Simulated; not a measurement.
# C5H8O2: single points with varied inputs, part 2 of 2

Gaussian basis; the settings change from run to run. Earlier steps stand in the parts before.

### 8 MP2/cc-pVTZ

Options: correlated electrons set to outside_noble_gas, high accuracy.

in.yaml reads:

```yaml
crystal:
  periodic: [false, false, false]
  atoms:
    - {symbol: C, position_ang: [-2.330659, -0.035724, -0.412712]}
    - {symbol: C, position_ang: [-1.170082, 0.190494, 0.531893]}
    - {symbol: C, position_ang: [0.181393, -0.034566, -0.091448]}
    - {symbol: O, position_ang: [0.276647, -0.368279, -1.280399]}
    - {symbol: C, position_ang: [1.351945, 0.148017, 0.726252]}
    - {symbol: C, position_ang: [2.579634, -0.049750, 0.181810]}
    - {symbol: O, position_ang: [2.777595, -0.402739, -1.062651]}
    - {symbol: H, position_ang: [-3.279672, 0.143224, 0.095772]}
    - {symbol: H, position_ang: [-2.269794, 0.630502, -1.274298]}
    - {symbol: H, position_ang: [-2.331272, -1.057575, -0.794541]}
    - {symbol: H, position_ang: [-1.177231, 1.210456, 0.934969]}
    - {symbol: H, position_ang: [-1.237613, -0.462320, 1.410486]}
    - {symbol: H, position_ang: [1.262480, 0.439199, 1.763269]}
    - {symbol: H, position_ang: [3.493881, 0.075170, 0.757419]}
    - {symbol: H, position_ang: [1.850850, -0.476809, -1.456323]}
basis:
  gaussian: {orbitals: cc-pVTZ}
hamiltonian: {xc: {name: HF}}
correlation: {method: mp2, electrons: outside_noble_gas}
accuracy: high
output: {forces: true}
```

On the command line:

```bash
dft run in.yaml --threads 4 --pin off --events-out ev --progress --plain --max-ram 11315MiB
```

Log:

```text
Functional definition: HF
  name "HF"
  cite "Fock, Z. Phys. 61, 126 (1930) doi:10.1007/BF01340294"
  parent pbe
  exchange = exact_x
  correlation = 0
5928 factors; integrals over basis functions are off by at most 1.4e-8 eV
mean field evaluation 1: about -9350.8259 eV, gradient 4.7e1 eV
mean field evaluation 2: about -9351.2282 eV, gradient 4.7e1 eV
mean field evaluation 4: about -9356.2527 eV, gradient 6.6e0 eV
mean field evaluation 8: about -9356.3757 eV, gradient 5.2e-1 eV
mean field evaluation 16: about -9356.3779 eV, gradient 1.0e-6 eV
mean field -9356.37793638 eV, -343.8405471813 hartree, gradient 2.6e-8 eV, S^2 0.000000; 0 other end points of the search recorded, 0 dependent functions left out
7 core orbitals not correlated: weight in the atoms' cores, before any rotation towards them, 1.000 or more for the frozen orbitals, at most 0.000 for the correlated occupied ones
reference -9356.37793638 eV, -343.8405471813 hartree; 20, 20 occupied and 295, 295 virtual orbitals, 5928 factors
second order -35.32751095 eV of doubles, -0.00000000 eV of singles
the calculation of the forces begins
Total energy: -9391.70544734 eV, -345.1388092630 hartree
Atom 0 at    -2.330659    -0.035724    -0.412712 Å, force    -0.166134    -0.044378    -0.176507 eV/Å
Atom 1 at    -1.170082     0.190494     0.531893 Å, force    -0.019185     0.096673     0.334766 eV/Å
Atom 2 at     0.181393    -0.034566    -0.091448 Å, force    -0.080986     0.107818     0.378234 eV/Å
Atom 3 at     0.276647    -0.368279    -1.280399 Å, force    -0.076682    -0.170840    -0.624215 eV/Å
Atom 4 at     1.351945     0.148017     0.726252 Å, force    -0.107502     0.104854     0.362432 eV/Å
Atom 5 at     2.579634    -0.049750     0.181810 Å, force     0.188146     0.119794     0.458570 eV/Å
Atom 6 at     2.777595    -0.402739    -1.062651 Å, force     0.080316    -0.171818    -0.608270 eV/Å
Atom 7 at    -3.279672     0.143224     0.095772 Å, force     0.106967    -0.018953    -0.053796 eV/Å
Atom 8 at    -2.269794     0.630502    -1.274298 Å, force     0.005770    -0.063897     0.098372 eV/Å
Atom 9 at    -2.331272    -1.057575    -0.794541 Å, force     0.012056     0.105541     0.050120 eV/Å
Atom 10 at    -1.177231     1.210456     0.934969 Å, force     0.001366    -0.102188    -0.060804 eV/Å
Atom 11 at    -1.237613    -0.462320     1.410486 Å, force     0.007348     0.053827    -0.105694 eV/Å
Atom 12 at     1.262480     0.439199     1.763269 Å, force     0.024533    -0.033006    -0.115485 eV/Å
Atom 13 at     3.493881     0.075170     0.757419 Å, force    -0.115206    -0.014650    -0.069492 eV/Å
Atom 14 at     1.850850    -0.476809    -1.456323 Å, force     0.139193     0.031223     0.131767 eV/Å
Dipole moment:    -0.134490     0.144820     0.502256 e Å
```

Wall time 1.7 min (4 threads of Arm Neoverse V2, shared host); peak memory 3.4 GiB.

Largest force 0.652 eV/Å, dipole 2.59 D.

### 9 PBE0/aug-cc-pVDZ

Options: multiplicity 3, the search for lower states set to full.

in.yaml: that of step 8 with these lines changed.

```diff
@@ -19,6 +19,6 @@
 basis:
-  gaussian: {orbitals: cc-pVTZ}
-hamiltonian: {xc: {name: HF}}
-correlation: {method: mp2, electrons: outside_noble_gas}
-accuracy: high
+  gaussian: {orbitals: aug-cc-pVDZ}
+magnetization: {spin_polarized: true, initial_magnetization: 2}
+hamiltonian: {xc: {name: PBE0}}
+scf: {lower_state_search: full}
 output: {forces: true}
```

Launched as before.

Log:

```text
Functional definition: PBE0
  name "PBE0"
  cite "Adamo & Barone, J. Chem. Phys. 110, 6158 (1999) doi:10.1063/1.478522"
  cite "Perdew, Burke & Ernzerhof, Phys. Rev. Lett. 77, 3865 (1996) doi:10.1103/PhysRevLett.77.3865"
  parent pbe
  parameter a = 0.25
  parameter kappa = 0.804
  parameter beta = 0.06672455060314922
  exchange = (1 - a)*pbe_x(kappa = kappa, mu = beta*pi^2/3) + a*exact_x
  correlation = pbe_c(beta = beta)
2026 factors; their error is unknown
mean field evaluation 1: about -9385.2026 eV, gradient 4.9e1 eV
mean field evaluation 2: about -9371.4336 eV, gradient 7.1e1 eV
mean field evaluation 4: about -9396.4786 eV, gradient 5.0e0 eV
mean field evaluation 8: about -9396.6706 eV, gradient 2.5e-1 eV
mean field evaluation 16: about -9396.6875 eV, gradient 2.1e-3 eV
mean field evaluation 32: about -9396.6875 eV, gradient 2.7e-5 eV
mean field evaluation 64: about -9395.7311 eV, gradient 1.5e1 eV
mean field evaluation 96: about -9396.6568 eV, gradient 1.4e0 eV
mean field evaluation 128: about -9396.6875 eV, gradient 3.4e-2 eV
mean field evaluation 160: about -9396.2502 eV, gradient 6.0e-3 eV
mean field evaluation 192: about -9396.6875 eV, gradient 5.6e-4 eV
mean field evaluation 224: about -9396.6875 eV, gradient 1.5e-4 eV
mean field evaluation 256: about -9369.3604 eV, gradient 7.6e1 eV
mean field -9396.68746168 eV, -345.3218949134 hartree, gradient 2.7e-5 eV, S^2 2.009516; 11 other end points of the search recorded, 0 dependent functions left out
the calculation of the forces begins
reference -9396.68753501 eV, -345.3218976079 hartree; 28, 26 occupied and 205, 207 virtual orbitals, 2026 factors
Total energy: -9396.68753501 eV, -345.3218976079 hartree
Atom 0 at    -2.330659    -0.035724    -0.412712 Å, force     0.086137     0.026316     0.106886 eV/Å
Atom 1 at    -1.170082     0.190494     0.531893 Å, force     0.083409     0.046187     0.162435 eV/Å
Atom 2 at     0.181393    -0.034566    -0.091448 Å, force    -0.582525     0.797417     2.805855 eV/Å
Atom 3 at     0.276647    -0.368279    -1.280399 Å, force     0.461128    -0.699627    -2.459020 eV/Å
Atom 4 at     1.351945     0.148017     0.726252 Å, force    -4.656241     0.221793     0.166302 eV/Å
Atom 5 at     2.579634    -0.049750     0.181810 Å, force     5.369056    -0.227653    -0.086187 eV/Å
Atom 6 at     2.777595    -0.402739    -1.062651 Å, force    -0.096819    -0.288983    -1.055425 eV/Å
Atom 7 at    -3.279672     0.143224     0.095772 Å, force    -0.183989     0.035264     0.099672 eV/Å
Atom 8 at    -2.269794     0.630502    -1.274298 Å, force     0.016291     0.137726    -0.176548 eV/Å
Atom 9 at    -2.331272    -1.057575    -0.794541 Å, force     0.003720    -0.210917    -0.077857 eV/Å
Atom 10 at    -1.177231     1.210456     0.934969 Å, force    -0.173176     0.225308     0.073263 eV/Å
Atom 11 at    -1.237613    -0.462320     1.410486 Å, force    -0.183870    -0.141635     0.176591 eV/Å
Atom 12 at     1.262480     0.439199     1.763269 Å, force    -0.071081     0.086296     0.300855 eV/Å
Atom 13 at     3.493881     0.075170     0.757419 Å, force     0.069959     0.017479     0.071977 eV/Å
Atom 14 at     1.850850    -0.476809    -1.456323 Å, force    -0.141998    -0.024971    -0.108799 eV/Å
Dipole moment:    -0.061412     0.174962     0.621160 e Å
```

Wall time 71 s (4 threads of Arm Neoverse V2, shared host); peak memory 1.1 GiB.

Largest force 5.375 eV/Å, dipole 3.11 D, ⟨S²⟩ 2.010.

### 10 All runs side by side

```
              level  charge  multiplicity               geometry  functions  energy (eV)     time
   r2SCAN/def2-TZVP       0             1                relaxed        265    -9408.160      6 s
PBE0-DH/def2-mTZVPP       0             1  relaxed, point charge        183    -9402.274     14 s
      B2PLYP/STO-3G       0             1                 shaken         43    -9265.936    2.5 s
 r2SCAN50/def2-TZVP       0             1                relaxed        265    -9405.766      7 s
 B2PLYP/aug-cc-pVDZ       0             3                relaxed        233    -9397.988     55 s
    wB97/def2-TZVPD       0             1                relaxed        337    -9411.495     15 s
        MP2/cc-pVTZ       0             1                relaxed        322    -9391.705  1.7 min
   PBE0/aug-cc-pVDZ       0             3                relaxed        233    -9396.688     71 s
```

### 11 Results

What follows sums up all 2 parts.

```
                                         quantity                 value
                                             runs                     8
                                         quickest  B2PLYP/STO-3G, 2.5 s
                                          slowest  MP2/cc-pVTZ, 1.7 min
spread of total energies, same state and geometry               19.8 eV
                  dipole, same state and geometry        2.59 to 2.70 D
```

In words: Run time spans a factor of 42, from B2PLYP/STO-3G to MP2/cc-pVTZ. The jobs differ in tasks and options as well as level. The totals spread over 20 eV; they can't be compared across methods or bases. At the PBE0-D4/def2-TZVP geometry and in the same state, the sound runs without point charges leave forces up to 0.65 eV/Å (MP2/cc-pVTZ).
